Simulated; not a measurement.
# LaSe2 and its elements: formation energy from the elements

Is LaSe2 stable against its elements? Aim: a formation energy from the elements, for LaSe2 and its elements, run from a script.

All numbers are computed with an electronic-structure code, driven from Python. Level of theory: DFT PBEsol, plane waves, PAW.

**Experimental background.**

From “In situ and real-time monitoring of structure formation during non-reactive sputter deposition of lanthanum and reactive sputter deposition of lanthanum nitride”, 2018, pmc:6068614, for a bulk crystal of La: lattice constant a 3.772 Å.

How close the calculation comes is told below.

### 1 The structure

LaSe2 P4/nmm: It takes space group P4/nmm (No. 129, tetragonal). Conventional cell: a = 4.225 Å, b = 4.225 Å, c = 8.695 Å, α = 90.00°, β = 90.00°, γ = 90.00°. Around La (site symmetry 4mm) lie 9 Se at 3.09 to 3.19 Å. Se (site symmetry 4mm) has 5 La at 3.09 to 3.12 Å as nearest neighbours. Se (site symmetry -4m2) is surrounded by 4 Se at 2.99 Å and 4 La at 3.19 Å.

La P6_3/mmc: The structure is hexagonal, space group P6_3/mmc (No. 194). Conventional cell: a = 3.770 Å, b = 3.770 Å, c = 12.159 Å, α = 90.00°, β = 90.00°, γ = 120.00°. Around La (site symmetry -3m) lie 12 La at 3.74 to 3.77 Å. La (site symmetry -6m2) has 12 La at 3.74 to 3.77 Å as nearest neighbours.

Se P3_121: It takes space group P3_121 (No. 152, trigonal). Conventional cell: a = 4.366 Å, b = 4.366 Å, c = 4.954 Å, α = 90.00°, β = 90.00°, γ = 120.00°. Se (site symmetry 2) has 2 Se at 2.37 Å as nearest neighbours.

The script holds or builds the structure itself.

### 2 The code

lase2_formation.py

```python
"""Is LaSe2 bound against its elements, after relaxing cells and atoms."""

from collections import Counter
import warnings

import dft as az
import numpy as np

FUNCTIONAL = "PBEsol"
ECUT = 520
K_SPACING = 0.3
OCCUPATIONS = "fermi_dirac"
WIDTH_EV = 0.02

PHASES = {
    "LaSe2": (
        [(4.225015, 0.0, 0.0), (0.0, 4.225015, 0.0), (0.0, 0.0, 8.694872)],
        [
            ("La", (0.0, 0.5, 0.724711)),
            ("La", (0.5, 0.0, 0.275289)),
            ("Se", (0.0, 0.5, 0.365638)),
            ("Se", (0.5, 0.0, 0.634362)),
            ("Se", (0.0, 0.0, 0.0)),
            ("Se", (0.5, 0.5, 0.0)),
        ],
    ),
    "La": (
        [(3.77, 0.0, 0.0), (-1.885, 3.264916, 0.0), (0.0, 0.0, 12.159)],
        [
            ("La", (0.0, 0.0, 0.0)),
            ("La", (0.0, 0.0, 0.5)),
            ("La", (1 / 3, 2 / 3, 0.75)),
            ("La", (2 / 3, 1 / 3, 0.25)),
        ],
    ),
    "Se": (
        [(4.3662, 0.0, 0.0), (-2.1831, 3.78124, 0.0), (0.0, 0.0, 4.9536)],
        [
            ("Se", (0.2254, 0.0, 1 / 3)),
            ("Se", (0.0, 0.2254, 2 / 3)),
            ("Se", (0.7746, 0.7746, 0.0)),
        ],
    ),
}


def build(vectors, sites):
    crystal = az.Crystal(lattice=az.Lattice.of(vectors))
    for symbol, position in sites:
        crystal = crystal.atom(symbol, position)
    return crystal


def compute(name, crystal):
    calc = crystal.calculation()
    calc = calc.functional(FUNCTIONAL)
    calc = calc.basis(ECUT)
    calc = calc.kpoints(spacing=K_SPACING).occupations(OCCUPATIONS, width=WIDTH_EV)
    calc = calc.stress()
    calc = calc.relax(force_tolerance=0.03, max_steps=40, cell=True)
    return calc.run(threads=1, pin="off")


def counts(outcome):
    return Counter(site.symbol for site in outcome.lattice.sites)

def formation_energy(outcome, mu):
    n = counts(outcome)
    return (outcome.report["energy_sigma0_ev"] - sum(k * mu[element] for element, k in n.items())) / sum(n.values())


def volume_per_atom(outcome):
    return abs(np.linalg.det(outcome.lattice.cell_ang)) / len(outcome.lattice.sites)

warnings.simplefilter("ignore")

phases = {name: build(*cell) for name, cell in PHASES.items()}

done = {name: compute(name, crystal) for name, crystal in phases.items()}

# chemical potentials of the elements at zero temperature
references = {"La": "La", "Se": "Se"}
mu = {element: done[name].report["energy_sigma0_ev"] / len(done[name].lattice.sites) for element, name in references.items()}

target = done["LaSe2"]
heat = formation_energy(target, mu)
n = counts(target)
print("cell content:", dict(n), " volume", round(volume_per_atom(target), 3), "A^3/atom")
print("formation energy", round(heat, 4), "eV/atom,", round(heat * sum(n.values()), 4), "eV per cell")
print("bound against the elements" if heat < 0 else "unbound against the elements")
```

### 3 The input behind the calls

The package turns the script's settings into the engine's input (first run):

```yaml
crystal:
  lattice:
    - [4.225015, 0.0, 0.0]
    - [0.0, 4.225015, 0.0]
    - [0.0, 0.0, 8.694872]
  atoms:
    - { symbol: La, position: [0.0, 0.5, 0.724711] }
    - { symbol: La, position: [0.5, 0.0, 0.275289] }
    - { symbol: Se, position: [0.0, 0.5, 0.365638] }
    - { symbol: Se, position: [0.5, 0.0, 0.634362] }
    - { symbol: Se, position: [0.0, 0.0, 0.0] }
    - { symbol: Se, position: [0.5, 0.5, 0.0] }
basis:
  ecutwfc: 520.0
kpoints:
  mp_grid:
    kspacing: 0.3
hamiltonian:
  xc: pbesol
scf:
  occupations:
    method: fermi_dirac
    width: 0.02
relax:
  f_tol: 0.03
  max_steps: 40
  cell: {}
output:
  stress: true
```

### 4 Launch

Launch:

```console
$ python lase2_formation.py
```

What it wrote:

```text
cell content: {<Element.LA: 'La'>: 2, <Element.SE: 'Se'>: 4}  volume 24.711 A^3/atom
formation energy -1.7634 eV/atom, -10.5802 eV per cell
bound against the elements
```

Wall time 80 s (1 thread of Intel Xeon Platinum 8488C (Sapphire Rapids), shared host); peak memory 0.61 GiB.

### 5 What changed from run to run

The engine's inputs for the other runs:

Run 2, against run 1:

```diff
@@ -3,3 +3,3 @@
-    - [4.225015, 0.0, 0.0]
-    - [0.0, 4.225015, 0.0]
-    - [0.0, 0.0, 8.694872]
+    - [3.77, 0.0, 0.0]
+    - [-1.885, 3.264916, 0.0]
+    - [0.0, 0.0, 12.159]
@@ -7,6 +7,4 @@
-    - { symbol: La, position: [0.0, 0.5, 0.724711] }
-    - { symbol: La, position: [0.5, 0.0, 0.275289] }
-    - { symbol: Se, position: [0.0, 0.5, 0.365638] }
-    - { symbol: Se, position: [0.5, 0.0, 0.634362] }
-    - { symbol: Se, position: [0.0, 0.0, 0.0] }
-    - { symbol: Se, position: [0.5, 0.5, 0.0] }
+    - { symbol: La, position: [0.0, 0.0, 0.0] }
+    - { symbol: La, position: [0.0, 0.0, 0.5] }
+    - { symbol: La, position: [0.3333333333333333, 0.6666666666666666, 0.75] }
+    - { symbol: La, position: [0.6666666666666666, 0.3333333333333333, 0.25] }
```

Run 3, against run 1:

```diff
@@ -3,3 +3,3 @@
-    - [4.225015, 0.0, 0.0]
-    - [0.0, 4.225015, 0.0]
-    - [0.0, 0.0, 8.694872]
+    - [4.3662, 0.0, 0.0]
+    - [-2.1831, 3.78124, 0.0]
+    - [0.0, 0.0, 4.9536]
@@ -7,6 +7,3 @@
-    - { symbol: La, position: [0.0, 0.5, 0.724711] }
-    - { symbol: La, position: [0.5, 0.0, 0.275289] }
-    - { symbol: Se, position: [0.0, 0.5, 0.365638] }
-    - { symbol: Se, position: [0.5, 0.0, 0.634362] }
-    - { symbol: Se, position: [0.0, 0.0, 0.0] }
-    - { symbol: Se, position: [0.5, 0.5, 0.0] }
+    - { symbol: Se, position: [0.2254, 0.0, 0.3333333333333333] }
+    - { symbol: Se, position: [0.0, 0.2254, 0.6666666666666666] }
+    - { symbol: Se, position: [0.7746, 0.7746, 0.0] }
```

### 6 The engine's runs

The 3 runs, in the order started:

```csv
run,system,space group at the end,energy (eV/atom),from the elements (meV/atom),final volume (Å³/atom),SCF cycles in all,CPU time (s)
1,LaSe2 (6 atoms),P4/nmm,-5671.6643,-1763.4,24.71,35,37
2,La (4 atoms),P6_3/mmc,-6161.2892,0.0,34.00,27,19
3,Se (3 atoms),P3_121,-5424.2068,0.0,24.14,38,24
```

Energies are extrapolated to zero smearing width, as in the script. Totals carry meaning only in balanced differences at one level of theory.

### 7 Path of the relaxation of run 1

Relaxation path:

```csv
step,energy from step 1 (eV/cell),largest force component (eV/Å),pressure (GPa),volume (Å³)
1,0.0000,0.0394,-3.12,155.21
2,-0.0201,0.0173,3.07,142.87
3,-0.0709,0.0124,-0.21,148.69
4,-0.0711,0.0219,0.02,148.24
5,-0.0712,0.0022,0.00,148.27
6,-0.0711,0.0022,0.00,148.27
```

Step 1 is the start. Step 6 repeats the geometry before it on a plane-wave basis chosen anew for that cell, so its energy need not be comparable with the rows above.

|  | before | after | change |
| --- | --- | --- | --- |
| a (Å) | 4.225 | 4.168 | -1.3 % |
| b (Å) | 4.225 | 4.168 | -1.3 % |
| c (Å) | 8.695 | 8.533 | -1.9 % |
| volume (Å³/atom) | 25.87 | 24.71 | -4.5 % |
| shortest distance (Å) | 2.988 | 2.947 | -1.3 % |
| space group (0.01 Å) | P4/nmm | P4/nmm | same |

The run keeps the 16 symmetry operations of the start, so it could not have lowered the symmetry.

### 8 The relaxation of run 2, step by step

Step by step:

```
step  E - E(step 1) (eV/cell)  largest force component (eV/Å)  pressure (GPa)  volume (Å³)
   1                   0.0000                          0.0000           -2.39       149.66
   2                  -0.1029                          0.0000           -0.74       139.67
   3                  -0.1118                          0.0000            0.08       135.62
   4                  -0.1119                          0.0000            0.00       135.99
   5                  -0.1118                          0.0000            0.00       135.99
```

Step 1 is the start. Step 5 repeats the geometry before it on a plane-wave basis chosen anew for that cell, so its energy need not be comparable with the rows above.

|  | before | after | change |
| --- | --- | --- | --- |
| a (Å) | 3.770 | 3.635 | -3.6 % |
| b (Å) | 3.770 | 3.635 | -3.6 % |
| c (Å) | 12.159 | 11.885 | -2.3 % |
| volume (Å³/atom) | 37.42 | 34.00 | -9.1 % |
| shortest distance (Å) | 3.739 | 3.635 | -2.8 % |
| space group (0.01 Å) | P6_3/mmc | P6_3/mmc | same |

Forces and stress were held to the start's 24 operations: a distortion of lower symmetry was not tested.

### 9 Outcome

```
                                 quantity           value
                            runs compared               3
energy of LaSe2 (run 1) from the elements  -1763 meV/atom
```

**Reading.** LaSe2 lies 1763 meV/atom below its elements, which says nothing yet of competing compounds. In run 1, over 4 moves the cell shrank by 4.5 % in volume, and the space group stayed P4/nmm. A measured lattice constant a of La is 3.772 Å (quoted in “In situ and real-time monitoring of structure formation during non-reactive sputter deposition of lanthanum and reactive sputter deposition of lanthanum nitride”, 2018, pmc:6068614); the calculated 3.635 Å misses it by -3.6 %. That is the cell relaxed with PBEsol, without thermal expansion or zero-point motion. In run 2, the volume shrank by 9.1 % over 3 moves, and the space group stayed P6_3/mmc. Caveats:
- For the metals among these cells the mesh is coarse, so their volumes and pressures are rough.
- The compound is the structure given, not necessarily its lowest; energies are at zero temperature, with no correction for gases. A semilocal functional's error on such energies is often 0.05 to 0.1 eV an atom, and 0.1 to 0.3 eV against gases such as O2 or F2.
